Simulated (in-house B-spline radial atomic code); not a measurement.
# Np⁵⁰⁺: excited configurations

Aim: the energies of several excited configurations of Np⁵⁰⁺ above a reference configuration, each from its own self-consistent run.

The numbers are computed with in-house B-spline radial atomic code version 1 (Dirac-Hartree-Fock, average of configuration, Fermi nucleus, basis-set limit), except any that are marked as measured or tabulated.

## Step 1: The system

- element: neptunium (Z = 93)
- charge: +50
- electrons: 43
- configuration: [Kr] 4d7
- Hamiltonian: Dirac-Coulomb
- nucleus: Fermi, rms radius 5.744 fm

The outer shells:

[Kr] 4d7
```
[Kr] core
4d [↑↓][↑↓][↑ ][↑ ][↑ ]
```

The boxes draw the filling by Hund's rule, which heavy ions in jj coupling don't follow; these runs average over all states of the configuration.

Settings of the run:

```ini
Z = 93
electrons = 43.0
configuration = [Kr] 4d7
hamiltonian = dirac
method = hf
spin_polarised = False
nucleus = fermi
rms_radius = 5.743554869145866
mass_number = 237
atomic_mass = 237.04817164
speed_of_light = 137.035999084
```

This reference run was done before. Its total energy is -27091.995711 hartree, and its levels are (the highest eight at most):

```csv
orbital,occupation,energy (eV),<r> (bohr)
3p3/2,4,-6908.47,0.1523
3d3/2,4,-6337.46,0.1314
3d5/2,6,-6143.80,0.1366
4s1/2,2,-3692.79,0.2936
4p1/2,2,-3521.57,0.2893
4p3/2,4,-3215.11,0.3159
4d3/2,2.8,-2958.32,0.3040
4d5/2,4.2,-2897.40,0.3115
```

## Step 2: Configuration [Kr] 4d6 8d1

Settings: those of step 1 with these lines changed.

```diff
@@ -2,3 +2,3 @@
 electrons = 43.0
-configuration = [Kr] 4d7
+configuration = [Kr] 4d6 8d1
 hamiltonian = dirac
```

The program writes no log. Results of the run, from its result record (rounded, main fields):

```text
{
  "status": "converged",
  "scf [iteration, energy, orbital gradient]": [
    [1, -26858.1647898, 12.1],
    [2, -27003.9915748, 1.62],
    [3, -27006.8387425, 0.678],
    [4, -27007.3535945, 0.285],
    [5, -27007.4641806, 0.0445],
    [6, -27007.4668131, 0.000404],
    [7, -27007.4668133, 8.15e-06],
    [8, -27007.4668133, 1.05e-07]
  ],
  "energy [hartree]": {"total": -27007.4668133, "kinetic": 33601.4735974, "nuclear": -65786.3433623, "coulomb": 5544.74780738, "exact_exchange": -367.344855767},
  "breit [hartree]": {"gaunt": 42.58664, "retardation": -4.41721, "frequency_dependence": -1.064265},
  "qed [hartree]": {"self_energy": 35.50846, "uehling": -9.003559, "wichmann_kroll": 0.4852255},
  "total_with_corrections [hartree]": -26943.3344866,
  "orbitals [hartree, bohr; first row names the columns]": [
    ["name", "occ", "eps", "<r>"],
    ["1s1/2", 2.0, -4487.6042, 0.01344],
    ["2s1/2", 2.0, -925.27406, 0.055571],
    ["2p1/2", 2.0, -894.96676, 0.044989],
    ["2p3/2", 4.0, -746.30162, 0.055296],
    ["3s1/2", 2.0, -305.46013, 0.14329],
    ["3p1/2", 2.0, -291.93564, 0.13453],
    ["3p3/2", 4.0, -256.40759, 0.15209],
    ["3d3/2", 4.0, -235.48789, 0.13122],
    ["3d5/2", 6.0, -228.35254, 0.1364],
    ["4s1/2", 2.0, -137.65056, 0.29262],
    ["4p1/2", 2.0, -131.34078, 0.28826],
    ["4p3/2", 4.0, -119.98247, 0.31469],
    ["4d3/2", 2.4, -110.68692, 0.30243],
    ["4d5/2", 3.6, -108.42384, 0.30982],
    ["8d3/2", 0.4, -22.912028, 1.6141],
    ["8d5/2", 0.6, -22.711222, 1.6289]
  ],
  "sum_r [bohr^k]": {"-1": 707.5375, "1": 8.841064, "2": 4.862867},
  "energy_minus_base [hartree]": 84.5288981,
  "energy_minus_base_with_corrections [hartree]": 84.4578969
}
```

Run time: 1 s. Hardware: 1 thread, shared host.

energy_minus_base is the energy less that of the reference run.

## Step 3: [Kr] 4d6 8f1

Settings: those of step 2 with these lines changed.

```diff
@@ -2,3 +2,3 @@
 electrons = 43.0
-configuration = [Kr] 4d6 8d1
+configuration = [Kr] 4d6 8f1
 hamiltonian = dirac
```

Results of the run:

```text
{
  "status": "converged",
  "scf [iteration, energy, orbital gradient]": [
    [1, -26856.7520671, 12.1],
    [2, -27002.7523549, 1.64],
    [3, -27005.714695, 0.686],
    [4, -27006.2471001, 0.287],
    [5, -27006.3604785, 0.0457],
    [6, -27006.363275, 0.000405],
    [7, -27006.3632752, 8.57e-06],
    [8, -27006.3632752, 1.17e-07]
  ],
  "energy [hartree]": {"total": -27006.3632752, "kinetic": 33600.1121529, "nuclear": -65783.7640315, "coulomb": 5544.6359896, "exact_exchange": -367.34738627},
  "breit [hartree]": {"gaunt": 42.5805, "retardation": -4.416253, "frequency_dependence": -1.06422},
  "qed [hartree]": {"self_energy": 35.50828, "uehling": -9.003592, "wichmann_kroll": 0.4852272},
  "total_with_corrections [hartree]": -26942.2362908,
  "orbitals [hartree, bohr; first row names the columns]": [
    ["name", "occ", "eps", "<r>"],
    ["1s1/2", 2.0, -4487.6324, 0.01344],
    ["2s1/2", 2.0, -925.28958, 0.05557],
    ["2p1/2", 2.0, -894.98588, 0.044989],
    ["2p3/2", 4.0, -746.31686, 0.055296],
    ["3s1/2", 2.0, -305.45635, 0.14329],
    ["3p1/2", 2.0, -291.93318, 0.13453],
    ["3p3/2", 4.0, -256.40397, 0.15209],
    ["3d3/2", 4.0, -235.48608, 0.13122],
    ["3d5/2", 6.0, -228.35002, 0.1364],
    ["4s1/2", 2.0, -137.64868, 0.29262],
    ["4p1/2", 2.0, -131.33882, 0.28827],
    ["4p3/2", 4.0, -119.9816, 0.31469],
    ["4d3/2", 2.4, -110.68488, 0.30245],
    ["4d5/2", 3.6, -108.42197, 0.30984],
    ["8f5/2", 0.42857, -21.725747, 1.6431],
    ["8f7/2", 0.57143, -21.659762, 1.6486]
  ],
  "sum_r [bohr^k]": {"-1": 707.5097, "1": 8.8645, "2": 4.966515},
  "energy_minus_base [hartree]": 85.6324362,
  "energy_minus_base_with_corrections [hartree]": 85.5560927
}
```

It took 0.72 s on 1 thread, shared host.

## Step 4: [Ar] 3d10 4s2 4p5 4d7 8d1

Settings: those of step 3 with these lines changed.

```diff
@@ -2,3 +2,3 @@
 electrons = 43.0
-configuration = [Kr] 4d6 8f1
+configuration = [Ar] 3d10 4s2 4p5 4d7 8d1
 hamiltonian = dirac
```

Results of the run:

```text
{
  "status": "converged",
  "scf [iteration, energy, orbital gradient]": [
    [1, -26844.3686667, 13.7],
    [2, -26989.3007427, 1.64],
    [3, -26992.2833204, 0.687],
    [4, -26992.8172935, 0.288],
    [5, -26992.9303478, 0.0459],
    [6, -26992.9332066, 0.000603],
    [7, -26992.933207, 5.92e-06],
    [8, -26992.933207, 5.75e-08]
  ],
  "energy [hartree]": {"total": -26992.933207, "kinetic": 33572.3943488, "nuclear": -65742.6888638, "coulomb": 5542.87046246, "exact_exchange": -365.509154355},
  "breit [hartree]": {"gaunt": 42.47841, "retardation": -4.402785, "frequency_dependence": -1.055826},
  "qed [hartree]": {"self_energy": 35.48437, "uehling": -9.000926, "wichmann_kroll": 0.4850422},
  "total_with_corrections [hartree]": -26928.9078954,
  "orbitals [hartree, bohr; first row names the columns]": [
    ["name", "occ", "eps", "<r>"],
    ["1s1/2", 2.0, -4487.9344, 0.01344],
    ["2s1/2", 2.0, -925.29886, 0.055567],
    ["2p1/2", 2.0, -895.02234, 0.044988],
    ["2p3/2", 4.0, -746.31916, 0.055297],
    ["3s1/2", 2.0, -305.43533, 0.1433],
    ["3p1/2", 2.0, -291.89105, 0.13466],
    ["3p3/2", 4.0, -256.3709, 0.15228],
    ["3d3/2", 4.0, -235.48758, 0.13122],
    ["3d5/2", 6.0, -228.35376, 0.1364],
    ["4s1/2", 2.0, -137.47903, 0.29263],
    ["4p1/2", 1.6667, -131.39674, 0.28813],
    ["4p3/2", 3.3333, -120.05215, 0.31447],
    ["4d3/2", 2.8, -110.59292, 0.30249],
    ["4d5/2", 4.2, -108.33231, 0.30984],
    ["8d3/2", 0.4, -22.912978, 1.614],
    ["8d5/2", 0.6, -22.712227, 1.6288]
  ],
  "sum_r [bohr^k]": {"-1": 707.068, "1": 8.842465, "2": 4.864467},
  "energy_minus_base [hartree]": 99.0625044,
  "energy_minus_base_with_corrections [hartree]": 98.8844881
}
```

Run time: 1.1 s. Hardware: 1 thread, shared host.

## Step 5: Configuration [Ar] 3d9 4s2 4p6 4d7 8d1

Settings: those of step 4 with these lines changed.

```diff
@@ -2,3 +2,3 @@
 electrons = 43.0
-configuration = [Ar] 3d10 4s2 4p5 4d7 8d1
+configuration = [Ar] 3d9 4s2 4p6 4d7 8d1
 hamiltonian = dirac
```

Results of the run:

```text
{
  "status": "converged",
  "scf [iteration, energy, orbital gradient]": [
    [1, -26736.4447116, 12.3],
    [2, -26883.2989033, 1.44],
    [3, -26885.9826567, 0.609],
    [4, -26886.4721588, 0.258],
    [5, -26886.5792271, 0.0385],
    [6, -26886.581544, 0.000402],
    [7, -26886.5815442, 7.62e-06],
    [8, -26886.5815442, 9.89e-08]
  ],
  "energy [hartree]": {"total": -26886.5815442, "kinetic": 33483.0366605, "nuclear": -65464.3201093, "coulomb": 5454.90187602, "exact_exchange": -360.199971399},
  "breit [hartree]": {"gaunt": 42.34755, "retardation": -4.392773, "frequency_dependence": -1.064526},
  "qed [hartree]": {"self_energy": 35.52324, "uehling": -9.007339, "wichmann_kroll": 0.4854288},
  "total_with_corrections [hartree]": -26822.6529258,
  "orbitals [hartree, bohr; first row names the columns]": [
    ["name", "occ", "eps", "<r>"],
    ["1s1/2", 2.0, -4491.1458, 0.01344],
    ["2s1/2", 2.0, -928.70468, 0.055552],
    ["2p1/2", 2.0, -898.44212, 0.044973],
    ["2p3/2", 4.0, -749.70462, 0.055265],
    ["3s1/2", 2.0, -307.55065, 0.14292],
    ["3p1/2", 2.0, -294.09266, 0.13413],
    ["3p3/2", 4.0, -258.32666, 0.15159],
    ["3d3/2", 3.6, -237.95944, 0.13043],
    ["3d5/2", 5.4, -230.75723, 0.13555],
    ["4s1/2", 2.0, -138.45097, 0.29139],
    ["4p1/2", 2.0, -132.20675, 0.28688],
    ["4p3/2", 4.0, -120.71702, 0.31317],
    ["4d3/2", 2.8, -111.39553, 0.30084],
    ["4d5/2", 4.2, -109.09731, 0.30823],
    ["8d3/2", 0.4, -22.960958, 1.6107],
    ["8d5/2", 0.6, -22.759305, 1.6255]
  ],
  "sum_r [bohr^k]": {"-1": 704.0749, "1": 8.976716, "2": 4.917612},
  "energy_minus_base [hartree]": 205.414167,
  "energy_minus_base_with_corrections [hartree]": 205.139458
}
```

It took 1.1 s on 1 thread, shared host.

Radial density 4πr²n(r) and radial functions P(r) = rR(r):

```csv
r (bohr),4πr²n,3d5/2,4d5/2,8d5/2
0.00151,40.61,0.0002,0.0001,0.0000
0.00233,66.10,0.0007,0.0005,0.0002
0.00360,99.04,0.0024,0.0016,0.0005
0.00555,130.8,0.0081,0.0053,0.0017
0.00855,145.2,0.0260,0.0170,0.0056
0.0132,134.5,0.0808,0.0525,0.0173
0.0203,129.4,0.2309,0.1492,0.0489
0.0314,164.9,0.6008,0.3827,0.1240
0.0484,173.2,1.3207,0.8108,0.2559
0.0747,139.0,2.2940,1.2666,0.3691
0.115,161.0,2.8076,1.0429,0.2038
0.178,86.17,2.0502,-0.5214,-0.3307
0.274,73.62,0.7041,-2.0149,-0.2461
0.423,27.49,0.0776,-1.3897,0.5477
0.652,0.9516,0.0015,-0.2437,-0.5343
1.01,0.3386,0.0000,-0.0060,0.5633
1.55,0.4419,0.0000,0.0000,-0.6426
2.39,0.2062,0.0000,0.0000,-0.4631
3.69,1.003e-05,0.0000,0.0000,-0.0034
5.69,5.081e-08,0.0000,0.0000,-0.0002
```

On the record's full grid the radial density has clear maxima near r = 0.0086, 0.039, 0.12, 0.27, 1.0, 1.9 bohr.

X-ray form factor of the spherical density:

```csv
sinθ/λ (1/Å),f (electrons)
0,43.000
0.1,42.655
0.2,41.802
0.3,40.779
0.4,39.752
0.6,37.318
0.8,34.144
1,30.809
1.4,24.449
1.8,19.626
2.5,14.720
4,9.028
6,5.249
```

## Step 6: [Kr] 4d6 8s1

Settings: those of step 5 with these lines changed.

```diff
@@ -2,3 +2,3 @@
 electrons = 43.0
-configuration = [Ar] 3d9 4s2 4p6 4d7 8d1
+configuration = [Kr] 4d6 8s1
 hamiltonian = dirac
```

Results of the run:

```text
{
  "status": "converged",
  "scf [iteration, energy, orbital gradient]": [
    [1, -26860.5997305, 12.1],
    [2, -27006.3781934, 1.64],
    [3, -27009.3642869, 0.685],
    [4, -27009.9001001, 0.287],
    [5, -27010.0139304, 0.0458],
    [6, -27010.0167662, 0.000398],
    [7, -27010.0167664, 8.51e-06],
    [8, -27010.0167664, 1.17e-07]
  ],
  "energy [hartree]": {"total": -27010.0167664, "kinetic": 33607.0485241, "nuclear": -65795.9556222, "coulomb": 5546.26402534, "exact_exchange": -367.373693638},
  "breit [hartree]": {"gaunt": 42.59167, "retardation": -4.417348, "frequency_dependence": -1.064032},
  "qed [hartree]": {"self_energy": 35.52172, "uehling": -9.007019, "wichmann_kroll": 0.485401},
  "total_with_corrections [hartree]": -26945.8693105,
  "orbitals [hartree, bohr; first row names the columns]": [
    ["name", "occ", "eps", "<r>"],
    ["1s1/2", 2.0, -4487.5523, 0.01344],
    ["2s1/2", 2.0, -925.24666, 0.05557],
    ["2p1/2", 2.0, -894.93231, 0.044989],
    ["2p3/2", 4.0, -746.26963, 0.055296],
    ["3s1/2", 2.0, -305.43069, 0.14328],
    ["3p1/2", 2.0, -291.90219, 0.13453],
    ["3p3/2", 4.0, -256.37314, 0.15209],
    ["3d3/2", 4.0, -235.45385, 0.13122],
    ["3d5/2", 6.0, -228.31821, 0.1364],
    ["4s1/2", 2.0, -137.61798, 0.29259],
    ["4p1/2", 2.0, -131.30354, 0.28826],
    ["4p3/2", 4.0, -119.94492, 0.31468],
    ["4d3/2", 2.4, -110.6476, 0.30243],
    ["4d5/2", 3.6, -108.38448, 0.30982],
    ["8s1/2", 1.0, -25.341469, 1.5119]
  ],
  "sum_r [bohr^k]": {"-1": 707.6409, "1": 8.729929, "2": 4.458406},
  "energy_minus_base [hartree]": 81.978945,
  "energy_minus_base_with_corrections [hartree]": 81.923073
}
```

Run time: 0.52 s. Hardware: 1 thread, shared host.

## Step 7: The excitation energies

| net move | configuration | energy above the reference (eV) | with Breit, QED, recoil (eV) | largest <r> (bohr) |
| --- | --- | --- | --- | --- |
| 4d → 8s | [Kr] 4d6 8s1 | 2230.76 | 2229.24 | 1.51 |
| 4d → 8d | [Kr] 4d6 8d1 | 2300.15 | 2298.22 | 1.63 |
| 4d → 8f | [Kr] 4d6 8f1 | 2330.18 | 2328.10 | 1.65 |
| 4p → 8d | [Ar] 3d10 4s2 4p5 4d7 8d1 | 2695.63 | 2690.78 | 1.63 |
| 3d → 8d | [Ar] 3d9 4s2 4p6 4d7 8d1 | 5589.60 | 5582.13 | 1.63 |

Quantum defects of the promoted electron, δ = n − ζ/√(−2ε) with ζ = 51 and ε its orbital energy in hartree:

| promotion | δ |
| --- | --- |
| 4d → 8s | 0.836 |
| 4d → 8d | 0.446 |
| 4d → 8f | 0.256 |
| 4p → 8d | 0.446 |
| 3d → 8d | 0.454 |

At the bottom stands 4d → 8s (2230.76 eV), at the top 3d → 8d (5589.60 eV). Koopmans' estimate of the ionisation threshold is 2897.40 eV; 1 configuration exceeds it by over 2 % and could autoionise. Of those tabulated, the defect is largest for 8s (0.84) and least for 8f (0.26). Two partly filled shells share a symmetry and can mix in the average, which may lower the energy, for: 4d → 8d; 4p → 8d; 3d → 8d. These are averages over configurations, without correlation, not spectroscopic levels.
